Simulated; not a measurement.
# TbS: what a guessed cell relaxes into, part 2 of 2

Where does this trial cell of TbS go when cell and atoms are let free?

DFT PBE, scalar-relativistic, plane waves, PAW; 4f electrons in the core of a trivalent norm-conserving potential. The steps go on from the part before.

**4. Another rough relaxation**

The end of the coarse run is made exact in the group found at a tolerance of 0.06 Å and reduced to its primitive cell.

The input, input.yaml:

```yaml
crystal:
  lattice:
    - [3.4124442661, 0.0, 0.0]
    - [0.0, 3.4124442661, 0.0]
    - [0.0, 0.0, 3.4124442661]
  atoms:
    - { symbol: Tb, position: [0.0, 0.0, 0.0] }
    - { symbol: S, position: [0.5, 0.5, 0.5] }
basis:
  ecutwfc: 690
kpoints:
  mp_grid: { grid: [6, 6, 6] }
hamiltonian:
  xc: pbe
  pseudopotentials:
    kind: paw
    paw: { Tb: "pseudopotentials/pbe/nc/lanthanide_3plus/Tb.nc.paw" }
scf:
  occupations: { method: gaussian, width: 0.1 }
  lower_state_search: "off"
output:
  forces: true
  stress: true
  eigenvalues: true
relax:
  adjacent_minimum: "off"
  f_tol: 0.04
  max_steps: 70
  cell: { stress_tol: 0.4 }
```

On the command line:

```
$ dft run input.yaml --threads 1 --pin off --max-ram 2560MiB --backend cpu --events-out ev --progress --plain --runs-dir out
```

Output, cut to the lines that bear on the results:

```text
[...]
relax step   2: F+E_penalty+E_count = -2065.81308073 eV  Δ(F+E_penalty+E_count) = -4.022e-8 eV  max|allowed force component| = 3.944e-31 eV/Å  Δτ_max = 0.0000 Å  P = +0.149 GPa  Ω = 39.737 Å³  stress off target by 1.49e-1 GPa  SCF on the basis re-selected at this cell (its energy is not [...]
SCF converged after 3 iterations
Free energy (F): -2065.813081 eV
[...]
E sigma→0 (E₀):  -2065.810652 eV
Entropy (-TS):   -0.004858 eV (-2.429 meV/atom)
Fermi energy:    13.172898 eV
[...]
--- Forces (eV/Å), atoms counted from 1 ---
  atom   1  Tb     0.00000000     0.00000000    -0.00000000
  atom   2  S      0.00000000     0.00000000     0.00000000
[...]
--- Stress (GPa, compression-positive) ---
        0.148922       0.000000       0.000000
        0.000000       0.148922       0.000000
        0.000000       0.000000       0.148922
  P = ⅓ Tr σ = 0.1489 GPa (1.489 kbar)
--- Band table (eV; the first three rows and the last of 20) ---
  k-point 0: bands = ["-33.1498", "-9.6599", "-9.6599", "-9.6599", "-1.5704", "10.7128", "10.7128", "10.7128", "11.5257", "11.5257", "14.9213", "17.2470", "17.2470"]
[...]
--- Relaxed structure (1 steps of the walk, 1 accepted, 1 SCFs on fresh bases) ---
  F+E_penalty+E_count = -2065.81308073 eV   max|allowed force component| = 3.944e-31 eV/Å   (the final SCF, on the basis selected at the relaxed cell)
  cell:  # Å, volume = 39.7371 Å³
    - [3.4124442661, 0.0, 0.0]
    - [0.0, 3.4124442661, 0.0]
    - [0.0, 0.0, 3.4124442661]
  atoms:
    - { symbol: Tb, position: [0.0, 0.0, 0.0] }
    - { symbol: S, position: [0.5, 0.5, 0.5] }
```

Wall time 2.8 s (1 thread of Intel Xeon at 2.70GHz, shared host); peak memory 0.32 GiB.

**5. Final relaxation**

The end of the coarse run is made exact in the group found at a tolerance of 0.06 Å and reduced to its primitive cell.

input.yaml, as its differences from that of step 4:

```diff
@@ -11,3 +11,3 @@
 kpoints:
-  mp_grid: { grid: [6, 6, 6] }
+  mp_grid: { grid: [16, 16, 16] }
 hamiltonian:
@@ -19,3 +19,2 @@
   occupations: { method: gaussian, width: 0.1 }
-  lower_state_search: "off"
 output:
@@ -24,6 +23,10 @@
   eigenvalues: true
+  write_density: true
+  write_potential: true
+  elf: true
+  volumetric_format: npy
 relax:
   adjacent_minimum: "off"
-  f_tol: 0.04
-  max_steps: 70
-  cell: { stress_tol: 0.4 }
+  f_tol: 0.01
+  max_steps: 80
+  cell: { stress_tol: 0.05 }
```

On the command line:

```
$ dft run input.yaml --threads 1 --pin off --max-ram 2560MiB --backend cpu --events-out ev --progress --plain --runs-dir out
```

Output:

```text
Warning: RAYON_NUM_THREADS=1 ignored (pool sized by the plan → 1); use --threads N
Tb: read from a norm-conserving record beside PAW files; such a site has no one-centre terms, and under a hybrid no exact exchange with its core (scaled_semilocal), whatever hamiltonian.pseudopotentials.frozen_core_exchange says
Engine: dft, x86_64-unknown-linux-gnu
Pseudopotentials: kind: paw
Pseudopotential: Tb, nc, valence charge 11, recommended cutoff 680.284656 eV (normal), <dir>
Pseudopotential: S, paw, valence charge 6, recommended cutoff 420 eV (normal), S.paw
Functional definition: PBE
  parameter kappa = 0.804
  parameter beta = 0.06672455060314922
  exchange = pbe_x(kappa = kappa, mu = beta*pi^2/3)
  correlation = pbe_c(beta = beta)
Crystal: 2 atoms, lattice volume = 39.737 Å³
Basis set: ecut = 690 eV, 1647 PW (Γ), exchange–correlation on 60×60×60 points (8 copies of the dense FFT grid, shifted against one another)
Bands: 13, of which v1, the nominal top of the filled ones, is band 9 counted from 1 (8 counted from 0)
Symmetry: 48 space group operations
Space group: Pm-3m (ITA 221), of the structure as read, at distance tolerance 3.4e-5 Å
k-points: 165 of 4096
Non-local potential: Tb, projectors of the file, l = 0: 2, l = 1: 2, l = 2: 2, l = 3: 1
Non-local potential: S, projectors of the file, l = 0: 2, l = 1: 2, l = 2: 2
PAW form: soft (Blöchl's): semilocal exchange-correlation on the pseudo side does not see the compensation charge
PAW one-centre angular grid: S, 110 points (default); XC on 64 Gauss nodes
Initial density: superposition of atomic densities (chi_scale 0.1, normalization cell)
Initial wavefunctions: pseudopotential atomic-orbital guess
Functional: x = pbe(κ = 0.804, μ = 0.2195149727645171), c = pbe(β = 0.06672455060314922)
SCF iter   1: F=—  HF=-2065.931001 eV  |F-HF|=—  |Δ(HF+E_count)|=         —  Δρ=2.66e-2  dr2=4.75e-1  ethr=3.10e-3  ⟨swp⟩=6.7  Hψ=13574  notcnv=0
preconditioner: auto → none  [metal: Δε(μ)=0.019 eV  Ē_g=9.560 eV  σ=0.100 eV  W_gap=0.11  n_scr=6 (ndim 8)  ℏωp=17.7 eV  f_vac=0.000  D(μ)=1.90/eV (n_scr^D=18)  sad-step TF]
SCF iter   2: F=—  HF=-2065.842278 eV  |F-HF|=—  |Δ(HF+E_count)|=   8.87e-2  Δρ=1.39e-2  dr2=1.10e-1  ethr=2.79e-3  ⟨swp⟩=1.8  Hψ=3873  notcnv=0  defer=21
SCF iter   3: F=—  HF=-2065.820494 eV  |F-HF|=—  |Δ(HF+E_count)|=   2.18e-2  Δρ=2.58e-3  dr2=3.82e-3  ethr=6.44e-4  ⟨swp⟩=2.6  Hψ=3691  notcnv=0  defer=48
SCF iter   4: F=—  HF=-2065.820199 eV  |F-HF|=—  |Δ(HF+E_count)|=   2.95e-4  Δρ=3.27e-4  dr2=1.53e-5  ethr=2.25e-5  ⟨swp⟩=2.6  Hψ=3849  notcnv=0  defer=48
SCF iter   5: F=—  HF=-2065.820236 eV  |F-HF|=—  |Δ(HF+E_count)|=   3.65e-5  Δρ=5.47e-5  dr2=1.78e-6  ethr=9.02e-8  ⟨swp⟩=2.6  Hψ=3698  notcnv=0  defer=45
SCF iter   6: F=-2065.820235 eV  HF=-2065.820235 eV  |F-HF|=3.52e-9  |Δ(HF+E_count)|=   5.23e-7  Δρ=4.87e-6  dr2=8.36e-9  ethr=5.88e-10  ⟨swp⟩=11.0  Hψ=17524  notcnv=0
SCF 1 converged in 6 iterations: F = -2065.820235 eV  dr2 = 8.36e-9
relax step   1: F+E_penalty+E_count = -2065.82023516 eV  Δ(F+E_penalty+E_count) = +0.000e0 eV  max|allowed force component| = 1.956e-30 eV/Å  Δτ_max = 0.0000 Å  P = +0.059 GPa  Ω = 39.737 Å³  (6 SCF iters, dr2 threshold 1.00e-7 eV, accepted)
Crystal: 2 atoms, lattice volume = 39.788 Å³
Initial density: handed on by an earlier stage of this run
Initial wavefunctions: those handed on with the density
iter 1 solved again at ethr=2.52e-9 eV; its pass at ethr=3.10e-3 eV (dr2=4.28e-7 eV) is discarded
SCF iter   1: F=—  HF=-2065.820203 eV  |F-HF|=—  |Δ(HF+E_count)|=         —  Δρ=2.32e-5  dr2=1.90e-7  ethr=2.52e-9  ⟨swp⟩=3.4  Hψ=17006  notcnv=0
preconditioner: auto → none  [metal: Δε(μ)=0.004 eV  Ē_g=9.151 eV  σ=0.100 eV  W_gap=0.02  n_scr=6 (ndim 8)  ℏωp=17.7 eV  f_vac=0.000  D(μ)=1.94/eV (n_scr^D=18)]
SCF iter   2: F=—  HF=-2065.820233 eV  |F-HF|=—  |Δ(HF+E_count)|=   3.03e-5  Δρ=1.25e-5  dr2=3.96e-8  ethr=1.12e-9  ⟨swp⟩=2.1  Hψ=2755  notcnv=0
SCF iter   3: F=-2065.820233 eV  HF=-2065.820233 eV  |F-HF|=5.75e-10  |Δ(HF+E_count)|=  3.87e-10  Δρ=5.23e-6  dr2=7.54e-9  ethr=5.07e-11  ⟨swp⟩=8.8  Hψ=13146  notcnv=0
SCF 2 converged in 3 iterations: F = -2065.820233 eV  dr2 = 7.54e-9
relax step   2: F+E_penalty+E_count = -2065.82023276 eV  Δ(F+E_penalty+E_count) = +2.400e-6 eV  max|allowed force component| = 9.861e-32 eV/Å  Δτ_max = 0.0000 Å  P = -0.059 GPa  Ω = 39.788 Å³  energy of the carried Pulay correction = -2.370e-6 eV  (3 SCF iters, dr2 threshold 8.62e-9 eV, rejected (line search))
Crystal: 2 atoms, lattice volume = 39.763 Å³
iter 1 solved again at ethr=4.55e-10 eV; its pass at ethr=3.10e-3 eV (dr2=7.74e-8 eV) is discarded
SCF iter   1: F=—  HF=-2065.820208 eV  |F-HF|=—  |Δ(HF+E_count)|=         —  Δρ=7.56e-6  dr2=2.52e-8  ethr=4.55e-10  ⟨swp⟩=3.1  Hψ=16963  notcnv=0
preconditioner: auto → none  [metal: Δε(μ)=0.004 eV  Ē_g=9.154 eV  σ=0.100 eV  W_gap=0.02  n_scr=6 (ndim 8)  ℏωp=17.7 eV  f_vac=0.000  D(μ)=1.94/eV (n_scr^D=18)]
SCF iter   2: F=—  HF=-2065.820239 eV  |F-HF|=—  |Δ(HF+E_count)|=   3.03e-5  Δρ=3.62e-6  dr2=3.30e-9  ethr=1.48e-10  ⟨swp⟩=2.0  Hψ=2883  notcnv=0
SCF iter   3: F=—  HF=-2065.820239 eV  |F-HF|=—  |Δ(HF+E_count)|=  2.35e-10  Δρ=1.63e-6  dr2=6.64e-10  ethr=1.94e-11  ⟨swp⟩=2.7  Hψ=3089  notcnv=0
SCF iter   4: F=-2065.820239 eV  HF=-2065.820239 eV  |F-HF|=4.55e-12  |Δ(HF+E_count)|=  9.87e-11  Δρ=1.85e-7  dr2=1.43e-11  ethr=1.00e-12  ⟨swp⟩=5.4  Hψ=11377  notcnv=0
SCF 3 converged in 4 iterations: F = -2065.820239 eV  dr2 = 1.43e-11
relax step   3: F+E_penalty+E_count = -2065.82023864 eV  Δ(F+E_penalty+E_count) = -3.481e-6 eV  max|allowed force component| = 1.446e-30 eV/Å  Δτ_max = 0.0000 Å  P = -0.000 GPa  Ω = 39.763 Å³  energy of the carried Pulay correction = -1.183e-6 eV  (4 SCF iters, accepted)
Initial wavefunctions: pseudopotential atomic-orbital guess (no wavefunctions were taken with the density)
iter 1 solved again at ethr=4.98e-6 eV; its pass at ethr=3.10e-3 eV (dr2=8.47e-4 eV) is discarded
SCF iter   1: F=—  HF=-2065.820206 eV  |F-HF|=—  |Δ(HF+E_count)|=         —  Δρ=5.47e-6  dr2=9.79e-9  ethr=4.98e-6  ⟨swp⟩=3.1  Hψ=18993  notcnv=0
eigensolver tolerance schedule: the retry pair's looser diagonalisation over-reported the residual by 86460.81 of it (diagonalisation noise at an unbounded share of the residual, at the tolerance the schedule requests for it); recorded, not acted on — ethr = c·dr2/N_el stays at c = 1.0e-1
SCF iter   2: F=—  HF=-2065.820239 eV  |F-HF|=—  |Δ(HF+E_count)|=   3.34e-5  Δρ=4.14e-6  dr2=9.16e-9  ethr=5.76e-11  ⟨swp⟩=4.3  Hψ=6054  notcnv=0
SCF iter   3: F=—  HF=-2065.820239 eV  |F-HF|=—  |Δ(HF+E_count)|=   2.95e-9  Δρ=2.26e-6  dr2=1.99e-9  ethr=5.39e-11  ⟨swp⟩=2.2  Hψ=3076  notcnv=0
SCF iter   4: F=—  HF=-2065.820239 eV  |F-HF|=—  |Δ(HF+E_count)|=  5.02e-10  Δρ=1.55e-6  dr2=8.63e-10  ethr=1.17e-11  ⟨swp⟩=1.1  Hψ=2230  notcnv=0
SCF iter   5: F=—  HF=-2065.820239 eV  |F-HF|=—  |Δ(HF+E_count)|=  3.37e-10  Δρ=5.78e-7  dr2=1.06e-10  ethr=5.08e-12  ⟨swp⟩=2.6  Hψ=3467  notcnv=0
SCF iter   6: F=—  HF=-2065.820239 eV  |F-HF|=—  |Δ(HF+E_count)|=  2.77e-11  Δρ=3.41e-7  dr2=3.79e-11  ethr=1.00e-12  ⟨swp⟩=1.1  Hψ=2196  notcnv=0
SCF iter   7: F=-2065.820239 eV  HF=-2065.820239 eV  |F-HF|=1.18e-11  |Δ(HF+E_count)|=  8.64e-12  Δρ=2.18e-7  dr2=1.54e-11  ethr=1.00e-12  ⟨swp⟩=6.8  Hψ=10699  notcnv=0
SCF 4 converged in 7 iterations: F = -2065.820239 eV  dr2 = 1.54e-11
relax step   4: F+E_penalty+E_count = -2065.82023942 eV  Δ(F+E_penalty+E_count) = -7.803e-7 eV  max|allowed force component| = 3.418e-30 eV/Å  Δτ_max = 0.0000 Å  P = +0.000 GPa  Ω = 39.763 Å³  stress off target by 8.52e-5 GPa  SCF on the basis re-selected at this cell (its energy is not comparable with the rows above)  (7 SCF iters)
basis re-selected at this cell: Δ(F+E_penalty+E_count) = -7.803e-7 eV, ΔP = +0.000 GPa vs the last step (what re-selecting the basis moved, of the pressure what is left beyond the Pulay correction that the steps carried, after the strain that the cell walked since its last selection, with what the two solves' SCF thresholds leave and, on support functions, any second-order correction that the steps lacked; it is no measure of the basis error at this ecutwfc). This SCF's stress stands 8.52e-5 GPa from its target on what of the cell is left free (relax.cell.stress_tol is 5.00e-2 GPa) and its largest allowed force component is 3.42e-30 eV/Å (relax.f_tol is 1.00e-2 eV/Å): within both
SCF converged after 7 iterations
Free energy (F): -2065.820239 eV
Harris-Foulkes:  -2065.820239 eV  (|F-HF|=1.18e-11)
Internal energy: -2065.810530 eV  (E = F + TS)
E sigma→0 (E₀):  -2065.815385 eV
Entropy (-TS):   -0.009709 eV (-4.854 meV/atom)
Fermi energy:    13.112209 eV
--- Per-component energies (eV) ---
  E_band       = -61.567866
  E_kinetic    = 391.746431
  E_local      = -502.237431  (includes V_loc(G=0)·N_el)
  E_nonlocal   = 59.743347
  E_hartree    = 141.255982
  E_xc         = -392.985910
  E_vxc        = -288.305127  (∫ρ·V_xc dr)
  E_paw        = -600.383828  (= ΣΔE_a)
  E_vpaw       = -5.026974  (= ΣTr[D̂ρ^β])
  E_aug_tail   = 0.000000  (compensation charges beyond the density's cutoff)
  E_ewald      = -1162.949122
  E_smearing   = -0.009709  (= −TS)
  E_closure    = -0.000000  (closes the sum)
  Σ components = -2065.820239   (vs F -2065.820239, Δ=0.00e0)
--- Forces (eV/Å), atoms counted from 1 ---
  atom   1  Tb    -0.00000000     0.00000000     0.00000000
  atom   2  S     -0.00000000     0.00000000     0.00000000
  max |Σ_I F_I| component: 7.89e-30 eV/Å
--- Stress (GPa, compression-positive) ---
        0.000085       0.000000      -0.000000
        0.000000       0.000085      -0.000000
       -0.000000      -0.000000       0.000085
  P = ⅓ Tr σ = 0.0001 GPa (0.001 kbar)
--- Band table (eV; the first three rows and the last of 165) ---
  k-point 0: bands = ["-33.1670", "-9.6766", "-9.6766", "-9.6766", "-1.5713", "10.7086", "10.7086", "10.7086", "11.5169", "11.5169", "14.9073", "17.2326", "17.2326"]
  k-point 1: bands = ["-33.1655", "-9.7062", "-9.6740", "-9.6740", "-1.5271", "10.2531", "10.6770", "10.6770", "11.5523", "11.8810", "15.1326", "17.2563", "17.2563"]
  k-point 2: bands = ["-33.1613", "-9.7891", "-9.6667", "-9.6667", "-1.4000", "9.4747", "10.5873", "10.5873", "11.6566", "12.4800", "15.7016", "17.3309", "17.3309"]
  k-point 164: bands = ["-33.0545", "-10.1130", "-10.1130", "-10.1130", "0.4754", "6.9330", "6.9330", "6.9330", "17.5202", "17.5202", "17.5202", "19.4541", "19.4541"]
--- Relaxed structure (3 steps of the walk, 2 accepted, 1 SCFs on fresh bases) ---
  F+E_penalty+E_count = -2065.82023942 eV   max|allowed force component| = 3.418e-30 eV/Å   (the final SCF, on the basis selected at the relaxed cell)
  cell:  # Å, volume = 39.7625 Å³
    - [3.413170201642428, 6.419766481290786e-35, -3.209883240645393e-35]
    - [6.419766481290786e-35, 3.413170201642428, 3.209883240645393e-35]
    - [-3.209883240645393e-35, 3.209883240645393e-35, 3.413170201642428]
  atoms:
    - { symbol: Tb, position: [-4.4112107549357765e-48, -4.0101915953961604e-49, -4.0101915953961604e-49] }
    - { symbol: S, position: [0.49999999999999994, 0.49999999999999994, 0.49999999999999994] }
```

It took 36 s on 1 thread of Intel Xeon at 2.70GHz, shared host; peak memory 0.47 GiB.

The steps of the relaxation:

| step | energy from step 1 (eV/cell) | largest force component (eV/Å) | pressure (GPa) | volume (Å³) |
| --- | --- | --- | --- | --- |
| 1 | 0.0000 | 0.0000 | 0.06 | 39.74 |
| 2 | 0.0000 | 0.0000 | -0.06 | 39.79 |
| 3 | 0.0000 | 0.0000 | 0.00 | 39.76 |
| 4 | 0.0000 | 0.0000 | 0.00 | 39.76 |

Step 1 is the start. Step 4 repeats the geometry before it on a plane-wave basis chosen anew for that cell, so its energy need not be comparable with the rows above. Step 2 was tried and not accepted.

|  | before | after | change |
| --- | --- | --- | --- |
| a (Å) | 3.412 | 3.413 | 0.0 % |
| b (Å) | 3.412 | 3.413 | 0.0 % |
| c (Å) | 3.412 | 3.413 | 0.0 % |
| volume (Å³/atom) | 19.87 | 19.88 | +0.1 % |
| shortest distance (Å) | 2.955 | 2.956 | 0.0 % |
| space group (0.01 Å) | Pm-3m | Pm-3m | same |

The run keeps the 48 symmetry operations of the start, so it could not have lowered the symmetry.

Density in a lattice plane of the grid's cell (edges 3.41 and 3.41 Å, at 0.500 of the third edge), which holds S.

Values in e/Å³, 12 rows by 12 columns:
```
 0.12  0.12  0.12  0.13  0.14  0.16  0.17  0.16  0.14  0.13  0.12  0.12
 0.11  0.12  0.14  0.19  0.25  0.32  0.35  0.32  0.25  0.19  0.14  0.12
 0.10  0.13  0.19  0.32  0.51  0.69  0.77  0.69  0.51  0.32  0.19  0.13
 0.11  0.14  0.25  0.51  0.88  1.10  1.13  1.10  0.88  0.51  0.25  0.14
 0.11  0.16  0.32  0.69  1.10  0.91  0.59  0.91  1.10  0.69  0.32  0.16
 0.12  0.17  0.35  0.77  1.13  0.59 -0.03  0.59  1.13  0.77  0.35  0.17
 0.11  0.16  0.32  0.69  1.10  0.91  0.59  0.91  1.10  0.69  0.32  0.16
 0.11  0.14  0.25  0.51  0.88  1.10  1.13  1.10  0.88  0.51  0.25  0.14
 0.10  0.13  0.19  0.32  0.51  0.69  0.77  0.69  0.51  0.32  0.19  0.13
 0.11  0.12  0.14  0.19  0.25  0.32  0.35  0.32  0.25  0.19  0.14  0.12
 0.12  0.12  0.12  0.13  0.14  0.16  0.17  0.16  0.14  0.13  0.12  0.12
 0.12  0.12  0.11  0.10  0.11  0.11  0.12  0.11  0.11  0.10  0.11  0.12
```
Columns run along the first of these edges and rows up along the second, over one cell in 12 and 12 even steps from the bottom left corner. Atoms in the plane (fractional): S at (0.50, 0.50).

ELF in the same plane.

Ten even steps from ' ' (0.02) to '@' (0.85):
```
::::::......................................::::
::::::::::::::------==========------::::::::::::
......::::--==++****##########****++==--::::....
....::::--++**##%%%%%%@@@@@@%%%%%%##**++--::::..
....::--++**%%@@@@@@@@@@@@@@@@@@@@@@%%**++--::..
....::==**%%@@@@@@@@@@@@@@@@@@@@@@@@@@%%**==::..
....--++##%%@@@@@@@@%%######%%@@@@@@@@%%##++--..
....--++##@@@@@@@@%%**==--==**%%@@@@@@@@##++--..
....--++%%@@@@@@%%**--      --**%%@@@@@@%%++--..
....--++%%@@@@@@%%++..      ..++%%@@@@@@%%++--..
....--++%%@@@@@@%%**--      --**%%@@@@@@%%++--..
....--++##@@@@@@@@%%**==--==**%%@@@@@@@@##++--..
....--++##%%@@@@@@@@%%######%%@@@@@@@@%%##++--..
....::==**%%@@@@@@@@@@@@@@@@@@@@@@@@@@%%**==::..
....::--++**%%@@@@@@@@@@@@@@@@@@@@@@%%**++--::..
....::::--++**##%%%%%%@@@@@@%%%%%%##**++--::::..
......::::--==++****##########****++==--::::....
::::::::::::::------==========------::::::::::::
::::::......................................::::
::::::......................................::::
```
Columns run along the first of these edges and rows up along the second, over one cell in 24 and 20 even steps from the bottom left corner. Atoms in the plane (fractional): S at (0.50, 0.50).

Both are smooth fields of the valence electrons: close to the nuclei they are not physical.

Maxima of ELF outside the ion cores: 0.86 in the shell around S, 0.8 Å from S.

**6. A further run, with the input changed**

The input, input.yaml:

```yaml
crystal:
  lattice:
    - [3.4131702016, 0.0, 0.0]
    - [0.0, 3.4131702016, 0.0]
    - [0.0, 0.0, 3.4131702016]
  atoms:
    - { symbol: Tb, position: [0.0, 0.0, 0.0] }
    - { symbol: S, position: [0.5, 0.5, 0.5] }
kpoints:
  mp_grid: { grid: [16, 16, 16] }
hamiltonian:
  xc: r2scan
  pseudopotentials:
    kind: paw
    paw: { Tb: "pseudopotentials/pbe/nc/lanthanide_3plus/Tb.nc.paw" }
  hubbard: { sites: [{ species: Tb, l: f, u_eff: 5.0 }], double_counting: amf }
scf:
  occupations: { method: cold, width: 0.005 }
output:
  forces: true
  eigenvalues: true
  stress: true
```

On the command line:

```
$ dft run input.yaml --threads 1 --pin off --max-ram 2560MiB --backend cpu --events-out ev --progress --plain --runs-dir out
```

Output:

```text
Error: inconsistent input (hamiltonian.hubbard.sites[].l, hamiltonian.hubbard.sites[].shell): hamiltonian.hubbard: the Tb pseudopotential carries no l=3 pseudo-atomic shell — pick an l its table provides
```

It took 0.21 s on 1 thread of Intel Xeon at 2.70GHz, shared host; peak memory 0.086 GiB.

**7. What went wrong**

The run ended at the input check. The line that matters: «inconsistent input (hamiltonian.hubbard.sites[].l, hamiltonian.hubbard.sites[].shell): hamiltonian.hubbard: the Tb pseudopotential carries no l=3 pseudo-atomic shell — pick an l its table provides»

The suspect setting: hamiltonian.hubbard.sites is [{species: Tb, l: f, u_eff: 5.0}]. The Hubbard term names a species or shell that the system's potentials don't have.

The cure: delete hamiltonian.hubbard.sites.

**8. Summary of results**

This closing draws on all 2 parts. Changes of volume or cell count from the first structure of part 1.

| quantity | value |
| --- | --- |
| symmetry at the end (tolerance 0.05 Å) | space group Pm-3m (No. 221) |
| conventional cell | a = 3.413 Å, b = 3.413 Å, c = 3.413 Å, α = 90.00°, β = 90.00°, γ = 90.00° |
| volume | 19.88 Å³/atom |
| energy over the elements | -1.65 eV/atom |
| gap on the mesh | none (metal) |

In words: The symmetry goes from space group P4/mmm (No. 123) to space group Pm-3m (No. 221), and the volume per atom shrinks by 15.2 % from the first guess. A negative formation energy is needed for stability but isn't enough; other structures and compounds were not set against it here. No finished test with a distortion of lower symmetry is shown, so the end may be a saddle point. Spin-orbit coupling is left out for Tb. Spin polarisation is off in the runs that give these values; a magnetic solution could lie lower. The lanthanide's 4f electrons sit in the core of its potential, so it is trivalent by construction and shows no f bands or moments.
